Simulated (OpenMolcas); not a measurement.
# Os⁶⁺ among point charges: CASSCF and CASPT2 levels and susceptibility

How does a field of 6 point charges split the states of Os⁶⁺, and what χT follows?

Program: OpenMolcas 26.06. Level of theory: state-averaged CASSCF and CASPT2, spin-orbit coupling by RASSI with atomic mean-field integrals. These are calculated values, not measurements, unless marked.

## Step 1: The system

| Property | Result |
| --- | --- |
| Species | Os⁶⁺ (osmium, Z = 76, 70 electrons) |
| Basis | ANO-RCC-VDZP [7s6p4d2f1g], 68 functions |
| Scalar Hamiltonian | DKH2, point nucleus |
| Inactive shells | 1s 2s 2p 3s 3p 3d 4s 4p 4d 4f 5s 5p |
| Active space | 2 electrons in 5 orbitals (5d) |
| Some configurations of this space | 5d² |
| Orbitals | optimised for each spin and parity, averaged over all roots |

Outer shells as boxes (Hund's rule):

5d2
```
5d [↑ ][↑ ][  ][  ][  ]
```

The ion sits among 6 point charges of -1.7 e arranged as an octahedron (Oh), 1.8 Å from the ion.

Each step is its own input file, run in one work folder so that later steps find the files of earlier ones. Labels, J, g values, rates, χT and fits are worked out afterwards by a script from the matrices that RASSI stores. The input lists half of the charges; inversion (Group=XYZ) makes the rest.

## Step 2: GATEWAY and SEWARD: basis and integrals

a.inp reads:

```
&GATEWAY
Coord
1

Os 0.0 0.0 0.0
Basis=ANO-RCC-VDZP
Group=XYZ
NoMove
AngMom=0.0 0.0 0.0
AMFI
XField
3 Angstrom 0
1.800000 0.000000 0.000000 -1.700000
0.000000 1.800000 0.000000 -1.700000
0.000000 0.000000 1.800000 -1.700000
&SEWARD
```

Launch:

```sh
OMP_NUM_THREADS=1 MOLCAS_MEM=1689 MOLCAS_PROJECT=a pymolcas a.inp > a.log
```

The log of the run:

```text
Basis set label: OS.ANO-RCC...7S6P4D2F1G.

      Electronic valence basis set:
      ------------------
      Associated Effective Charge  76.000000 au
      Associated Actual Charge     76.000000 au
      Nuclear Model: Point charge

      Shell  nPrim  nBasis  Cartesian Spherical Contaminant
         s      24       7        X
         p      21       6        X
         d      15       4                 X
         f      11       2                 X
         g       4       1                 X
                  Relativistic Douglas-Kroll-Hess integrals:
                    - DKH order of Hamiltonian: 2
                    - DKH order of Properties : 0
                  Atomic mean-field integrals
```

## Step 3: CASSCF: triplets of even parity, 10 roots

a.inp reads:

```
&RASSCF
FileOrb=start.orb
Symmetry=1
Spin=3
nActEl=2 0 0
Inactive=15 19
Ras2=5 0
CIRoot=10 10 1
SDav=10
CIMx=300
Iter=120 100
PrWF=0.3
OrbListing=Nothing
MaxOrb=0
>>> COPY $Project.JobIph JOB001
```

start.orb holds the contracted functions of the basis, ordered by shell, or the orbitals of the step before.

The log of the run (excerpt; [...] marks lines left out):

```text
[...]
      Number of active orbitals                  5
[...]
      Spin quantum number                      1.0
[...]
      Active orbitals                            5   0
[...]
      Number of CSFs                            10
      Number of root(s) required                10
[...]
      Convergence after  8 iterations
[...]
      Natural orbitals and occupation numbers for root  1
      sym 1:   0.953814   0.953814   0.046186   0.046186   0.000000
      Natural orbitals and occupation numbers for root  2
      sym 1:   0.959908   0.040092  -0.000000   0.959908   0.040092
      Natural orbitals and occupation numbers for root  3
      sym 1:   0.053097   0.946903  -0.000000   0.946903   0.053097
::    RASSCF root number  1 Total energy: -17247.72680864
::    RASSCF root number  2 Total energy: -17247.72680864
::    RASSCF root number  3 Total energy: -17247.72680864
[...]
::    RASSCF root number  7 Total energy: -17247.62560477
::    RASSCF root number  8 Total energy: -17247.62201111
::    RASSCF root number  9 Total energy: -17247.62201111
::    RASSCF root number 10 Total energy: -17247.62201111
```

## Step 4: Reference wave functions, singlets of even parity, 15 roots

a.inp reads:

```
&RASSCF
FileOrb=start.orb
Symmetry=1
Spin=1
nActEl=2 0 0
Inactive=15 19
Ras2=5 0
CIRoot=15 15 1
SDav=15
CIMx=300
Iter=120 100
PrWF=0.3
OrbListing=Nothing
MaxOrb=0
>>> COPY $Project.JobIph JOB002
```

Launch:

```sh
OMP_NUM_THREADS=1 MOLCAS_MEM=1689 MOLCAS_PROJECT=a pymolcas a.inp > a.log
```

The log of the run (excerpt; [...] marks lines left out):

```text
[...]
      Number of active orbitals                  5
[...]
      Spin quantum number                      0.0
[...]
      Active orbitals                            5   0
[...]
      Number of CSFs                            15
      Number of root(s) required                15
[...]
      Convergence after  7 iterations
[...]
      Natural orbitals and occupation numbers for root  1
      sym 1:   0.900448   0.977657   0.000006   0.050536   0.071353
      Natural orbitals and occupation numbers for root  2
      sym 1:   0.068903   0.923222   0.062768   0.945107   0.000000
      Natural orbitals and occupation numbers for root  3
      sym 1:   0.889835   0.074665   0.000010   0.987135   0.048355
::    RASSCF root number  1 Total energy: -17247.66457122
::    RASSCF root number  2 Total energy: -17247.66457122
::    RASSCF root number  3 Total energy: -17247.66457122
[...]
::    RASSCF root number 12 Total energy: -17247.59353186
::    RASSCF root number 13 Total energy: -17247.55339917
::    RASSCF root number 14 Total energy: -17247.55339917
::    RASSCF root number 15 Total energy: -17247.45173725
```

## Step 5: State interaction with spin-orbit coupling

a.inp reads:

```
&RASSI
NrOfJobIphs=2 10 15
1 2 3 4 5 6 7 8 9 10
1 2 3 4 5 6 7 8 9 10 11 12 13 14 15
IphNames
JOB001
JOB002
EJob
SpinOrbit
DIPRint=1.0
SOCoupling=1000.0
Subsets=2
Property=9
'ANGMOM' 1 'ANGMOM' 2 'ANGMOM' 3 'MLTPL  1' 1 'MLTPL  1' 2 'MLTPL  1' 3
'AMFI' 1 'AMFI' 2 'AMFI' 3
SOProperty=3
'ANGMOM' 1 'ANGMOM' 2 'ANGMOM' 3
```

Launch:

```sh
OMP_NUM_THREADS=1 MOLCAS_MEM=1689 MOLCAS_PROJECT=a pymolcas a.inp > a.log
```

The log of the run (excerpt; [...] marks lines left out):

```text
SPIN-FREE ENERGIES:
  (Shifted by EMIN (a.u.) =     -17247.7268086432)
 SF State       Relative EMIN(au)   Rel lowest level(eV)    D:o, cm**(-1)      L_eff
     1             0.0000000000        0.0000000000              0.0000         2.9
     2             0.0000000000        0.0000000000              0.0000         2.9
     3             0.0000000000        0.0000000000              0.0000         2.9
     4             0.0474298420        1.2906317506          10409.6471         3.0
     5             0.0474298420        1.2906317506          10409.6471         3.0
     6             0.0474298420        1.2906317506          10409.6471         3.0
    11             0.0622374247        1.6935666031          13659.5358         2.8
    12             0.0622374247        1.6935666031          13659.5358         2.8
    13             0.0622374247        1.6935666031          13659.5358         2.8
    14             0.0639782134        1.7409358752          14041.5948         3.0
[...]
Eigenvalues of complex Hamiltonian:
   -----------------------------------
  (Shifted by EMIN (a.u.) =     -17247.7268086432)
 SO State       Relative EMIN(au)   Rel lowest level(eV)    D:o, cm**(-1)     J-value
     1            -0.0449342624        0.0000000001              0.0000         1.6
     2            -0.0449342624        0.0000000000              0.0000         1.7
     3            -0.0387033594        0.1695515075           1367.5251         1.9
     4            -0.0387033594        0.1695515074           1367.5251         1.6
     5            -0.0387033595        0.1695515073           1367.5251         1.7
     6             0.0043302586        1.3405559092          10812.3126         2.4
     7             0.0043302586        1.3405559091          10812.3126         2.4
     8             0.0043302586        1.3405559092          10812.3126         2.7
     9             0.0200467844        1.7682243625          14261.6913         2.6
    10             0.0238549705        1.8718503872          15097.4915         2.4
    11             0.0238549705        1.8718503870          15097.4915         2.4
[...]
```

These steps: 5.4 s of run time, 1 thread of Arm Neoverse V1, shared host.

States without spin-orbit coupling:

```csv
state,degeneracy,E (cm-1),free-ion L (%)
3T1,3,0,F (96)
3T2,3,10410,F (100)
1T2,3,13660,D (68)
1E,2,14042,D (56)
3A2,1,22212,F (100)
3T1,3,23000,P (96)
1T2,3,26433,G (68)
1A1,1,26619,G (85)
1T1,3,29251,G (100)
1E,2,38059,G (56)
1A1,1,60371,S (85)
```

With spin-orbit coupling:

```tsv
E (cm-1)	Degeneracy	Label	2S+1
0.0	2	E	3
1368	3	T2	3
10812	3	T1	3
14262	1	A1	3
15097	3	T2	3
17636	1	A2	3
21832	2	E	1
22587	3	T1	3
23942	2	E	3
24612	3	T2	1
25499	1	A1	3
30103	3	T2	3
30535	3	T1	3
37737	2	E	3
38325	3	T2	3
38672	1	A1	1
40809	3	T1	1
42746	3	T2	1
51308	2	E	1
73641	1	A1	1
```

Powder χT (cm³ K/mol): 0.00 at 2 K, 0.00 at 5 K, 0.00 at 10 K, 0.00 at 20 K, 0.01 at 50 K, 0.02 at 100 K, 0.03 at 150 K, 0.04 at 200 K, 0.04 at 250 K, 0.05 at 300 K.

A ligand-field fit to the states below 45000 cm-1 gives 10Dq = 11934 cm-1, B = 926 cm-1 and C = 3830 cm-1 (C/B = 4.14), with a deviation of 85 cm-1.

Orbitals of the lowest block (energies include the constant potential of the surroundings):

| shell | space | energy (hartree) | mean occupation | ⟨r²⟩ (bohr²) |
| --- | --- | --- | --- | --- |
| 1s | inactive | -2723.7287 | 2.000 | 0.000402 |
| 2s | inactive | -480.0154 | 2.000 | 0.00656 |
| 2p | inactive | -419.8418 | 6.000 | 0.00546 |
| 3s | inactive | -114.0516 | 2.000 | 0.0428 |
| 3p | inactive | -95.9539 | 6.000 | 0.0435 |
| 3d | inactive | -74.8007 | 10.000 | 0.0364 |
| 4s | inactive | -25.2901 | 2.000 | 0.211 |
| 4p | inactive | -19.2149 | 6.000 | 0.239 |
| 4d | inactive | -11.3359 | 10.000 | 0.277 |
| 4f | inactive | -2.5706 | 14.000 | 0.365 |
| 5s | inactive | -3.8355 | 2.000 | 1.14 |
| 5p | inactive | -2.0870 | 6.000 | 1.44 |
| 5d | RAS2 |  | 2.000 | 2.37 |

## Step 6: CASPT2: IPEA 0.25, imaginary shift 0.1 (closed shells correlated: 5s 5p)

a.inp reads:

```
>>> COPY JOB001 $Project.JobIph
&CASPT2
Multistate=10 1 2 3 4 5 6 7 8 9 10
NoMult
Frozen=14 16
IPEA=0.25
Imaginary=0.1
MaxIter=60
WThr=0.0 0.3 0.05
PrWF=0.5
NoMix
>>> COPY JOB002 $Project.JobIph
&CASPT2
Multistate=15 1 2 3 4 5 6 7 8 9 10 11 12 13 14 15
NoMult
Frozen=14 16
IPEA=0.25
Imaginary=0.1
MaxIter=60
WThr=0.0 0.3 0.05
PrWF=0.5
NoMix
```

Launch:

```sh
OMP_NUM_THREADS=1 MOLCAS_MEM=1689 MOLCAS_PROJECT=a pymolcas a.inp > a.log
```

The log of the run:

```text
Orbital specifications:
      -----------------------

      Symmetry species                           1   2
                                                ag  au
      Frozen orbitals                           14  16
      Inactive orbitals                          1   3
      Active orbitals                            5   0
      Secondary orbitals                        16  13
      Deleted orbitals                           0   0
      Number of basis functions                 36  32
Type of calculation                        SS-CASPT2
      Fock operator                              state-specific
      IPEA shift                                 0.25
      Real shift                                 0.00
      Imaginary shift                            0.10
      The input orbitals will be transformed to quasi-canonical
Reference energy:      -17247.7268086432
      E2 (Non-variational):      -0.1544739409
      Shift correction:          -0.0000444212
      E2 (Variational):          -0.1545183621
      Total energy:          -17247.8813270053
      Residual norm:              0.0000001537
      Reference weight:           0.97549
      Contributions to the CASPT2 correlation energy
      Active & Virtual Only:         -0.0026463006
      One Inactive Excited:          -0.0552464949
      Two Inactive Excited:          -0.0965811454
Reference energy:      -17247.7268086432
      E2 (Non-variational):      -0.1544387556
      Shift correction:          -0.0000443807
      E2 (Variational):          -0.1544831363
      Total energy:          -17247.8812917795
      Residual norm:              0.0000001506
      Reference weight:           0.97550
      Contributions to the CASPT2 correlation energy
      Active & Virtual Only:         -0.0026422232
      One Inactive Excited:          -0.0552313481
      Two Inactive Excited:          -0.0965651843
::    CASPT2 Root  1     Total energy: -17247.88132701
::    CASPT2 Root  2     Total energy: -17247.88129178
::    CASPT2 Root  3     Total energy: -17247.88138642
::    CASPT2 Root  4     Total energy: -17247.83325373
::    CASPT2 Root  5     Total energy: -17247.83435453
::    CASPT2 Root  6     Total energy: -17247.83431151
::    CASPT2 Root  7     Total energy: -17247.77881026
::    CASPT2 Root  8     Total energy: -17247.78282143
::    CASPT2 Root  9     Total energy: -17247.78286097
::    CASPT2 Root 10     Total energy: -17247.78289109
Orbital specifications:
      -----------------------

      Symmetry species                           1   2
                                                ag  au
      Frozen orbitals                           14  16
      Inactive orbitals                          1   3
      Active orbitals                            5   0
      Secondary orbitals                        16  13
      Deleted orbitals                           0   0
      Number of basis functions                 36  32
Type of calculation                        SS-CASPT2
      Fock operator                              state-specific
      IPEA shift                                 0.25
      Real shift                                 0.00
      Imaginary shift                            0.10
      The input orbitals will be transformed to quasi-canonical
Reference energy:      -17247.6645712185
      E2 (Non-variational):      -0.1610978458
      Shift correction:          -0.0000658327
      E2 (Variational):          -0.1611636785
      Total energy:          -17247.8257348970
      Residual norm:              0.0000004590
      Reference weight:           0.97290
      Contributions to the CASPT2 correlation energy
      Active & Virtual Only:         -0.0067164342
      One Inactive Excited:          -0.0549206700
      Two Inactive Excited:          -0.0994607416
Reference energy:      -17247.6645712185
      E2 (Non-variational):      -0.1611904532
      Shift correction:          -0.0000610908
      E2 (Variational):          -0.1612515439
      Total energy:          -17247.8258227624
      Residual norm:              0.0000005199
      Reference weight:           0.97306
      Contributions to the CASPT2 correlation energy
      Active & Virtual Only:         -0.0066315873
      One Inactive Excited:          -0.0551007126
      Two Inactive Excited:          -0.0994581533
::    CASPT2 Root  1     Total energy: -17247.82573490
::    CASPT2 Root  2     Total energy: -17247.82582276
::    CASPT2 Root  3     Total energy: -17247.82573553
::    CASPT2 Root  4     Total energy: -17247.82314480
::    CASPT2 Root  5     Total energy: -17247.82314714
::    CASPT2 Root  6     Total energy: -17247.76833080
::    CASPT2 Root  7     Total energy: -17247.76806654
::    CASPT2 Root  8     Total energy: -17247.76774151
::    CASPT2 Root  9     Total energy: -17247.76904399
::    CASPT2 Root 10     Total energy: -17247.75305222
::    CASPT2 Root 11     Total energy: -17247.75385343
::    CASPT2 Root 12     Total energy: -17247.75387398
::    CASPT2 Root 13     Total energy: -17247.71326649
::    CASPT2 Root 14     Total energy: -17247.71325131
::    CASPT2 Root 15     Total energy: -17247.62308013
```

Time for this run: 2.8 s (1 thread of Arm Neoverse V1, shared host).

SS-CASPT2: lowest energy less the reference's lowest, -0.1545 hartree; reference weights 0.971 to 0.976.

States without spin-orbit coupling:

```csv
state,degeneracy,E (cm-1),free-ion L (%)
3T1,3,0,F (96)
3T2,3,10395,F (100)
1T2,3,12196,D (68)
1E,2,12771,D (56)
3T1,3,21613,P (96)
3A2,1,22502,F (100)
1A1,1,24645,G (85)
1T2,3,24864,G (68)
1T1,3,28036,G (100)
1E,2,36888,G (56)
1A1,1,56680,S (85)
```

With spin-orbit coupling:

```json
{"E (cm-1)": "0", "Degeneracy": "2", "Label": "E", "2S+1": "3"}
{"E (cm-1)": "1330", "Degeneracy": "3", "Label": "T2", "2S+1": "3"}
{"E (cm-1)": "10920", "Degeneracy": "3", "Label": "T1", "2S+1": "3"}
{"E (cm-1)": "13990", "Degeneracy": "1", "Label": "A1", "2S+1": "3"}
{"E (cm-1)": "14940", "Degeneracy": "3", "Label": "T2", "2S+1": "3"}
{"E (cm-1)": "17740", "Degeneracy": "1", "Label": "A2", "2S+1": "3"}
{"E (cm-1)": "20820", "Degeneracy": "2", "Label": "E", "2S+1": "1"}
{"E (cm-1)": "22580", "Degeneracy": "3", "Label": "T1", "2S+1": "3"}
{"E (cm-1)": "23720", "Degeneracy": "3", "Label": "T2", "2S+1": "1"}
{"E (cm-1)": "23880", "Degeneracy": "2", "Label": "E", "2S+1": "3"}
{"E (cm-1)": "24330", "Degeneracy": "1", "Label": "A1", "2S+1": "3"}
{"E (cm-1)": "29300", "Degeneracy": "3", "Label": "T1", "2S+1": "3"}
{"E (cm-1)": "29360", "Degeneracy": "3", "Label": "T2", "2S+1": "1"}
{"E (cm-1)": "36620", "Degeneracy": "2", "Label": "E", "2S+1": "3"}
{"E (cm-1)": "36940", "Degeneracy": "1", "Label": "A1", "2S+1": "1"}
{"E (cm-1)": "37640", "Degeneracy": "3", "Label": "T2", "2S+1": "3"}
{"E (cm-1)": "39820", "Degeneracy": "3", "Label": "T1", "2S+1": "1"}
{"E (cm-1)": "41850", "Degeneracy": "3", "Label": "T2", "2S+1": "1"}
{"E (cm-1)": "50280", "Degeneracy": "2", "Label": "E", "2S+1": "1"}
{"E (cm-1)": "70240", "Degeneracy": "1", "Label": "A1", "2S+1": "1"}
```

Powder χT (cm³ K/mol): 0.00 at 2 K, 0.00 at 5 K, 0.00 at 10 K, 0.00 at 20 K, 0.01 at 50 K, 0.02 at 100 K, 0.03 at 150 K, 0.04 at 200 K, 0.05 at 250 K, 0.06 at 300 K.

A ligand-field fit to the states below 45000 cm-1 gives 10Dq = 12088 cm-1, B = 832 cm-1 and C = 3578 cm-1 (C/B = 4.30), with a deviation of 201 cm-1.

## Step 7: The methods side by side

A. CASSCF
B. SS-CASPT2, IPEA 0.25, imaginary shift 0.1 (closed shells correlated: 5s 5p)

```csv
method,ground state,first state of that spin (cm-1),first gap with spin-orbit (cm-1),χT at 300 K
A,3T1,3T2 10410,1367.5,0.05
B,3T1,3T2 10390,1326.9,0.06
```

## Step 8: Summary of results

| quantity | value |
| --- | --- |
| method | SS-CASPT2, IPEA 0.25, imaginary shift 0.1 (closed shells correlated: 5s 5p) |
| spin-free ground state | 3T1, 3-fold in its orbital part |
| first state of the same spin within the active space | 3T2 at 10400 cm⁻¹ |
| lowest level | 2-fold E, g = 0.00, 0.00, 0.00 |
| next level | 1326.9 cm⁻¹ |
| χT at 300 K | 0.06 cm³ K/mol |
| effective moment at 300 K | 0.67 μB |

Cost by method:

```
                                              method  time of its own steps  time with the reference
                                           A. CASSCF                  5.4 s                    5.4 s
B. SS-CASPT2, IPEA 0.25, imaginary shift 0.1, +5s 5p                  2.8 s                    8.1 s
```

Times are of one thread on a shared host.

What this shows: The spin-free ground state (3T1) comes to 96 % from free-ion F terms and keeps the highest spin of the shell. χT at 300 K is 0.06, against 1.00 cm³ K/mol for the spin alone, so spin-orbit coupling lowers it. A ligand-field fit to the states below 45000 cm-1 gives 10Dq = 12088 cm-1, B = 832 cm-1 and C = 3578 cm-1 (C/B = 4.30), with a deviation of 201 cm-1. CASPT2 does not keep the components of a term degenerate, and the means are used. The field of point charges can differ much from that of real complexes. Point charges carry no covalency, so the field is a model and not that of real ligands.
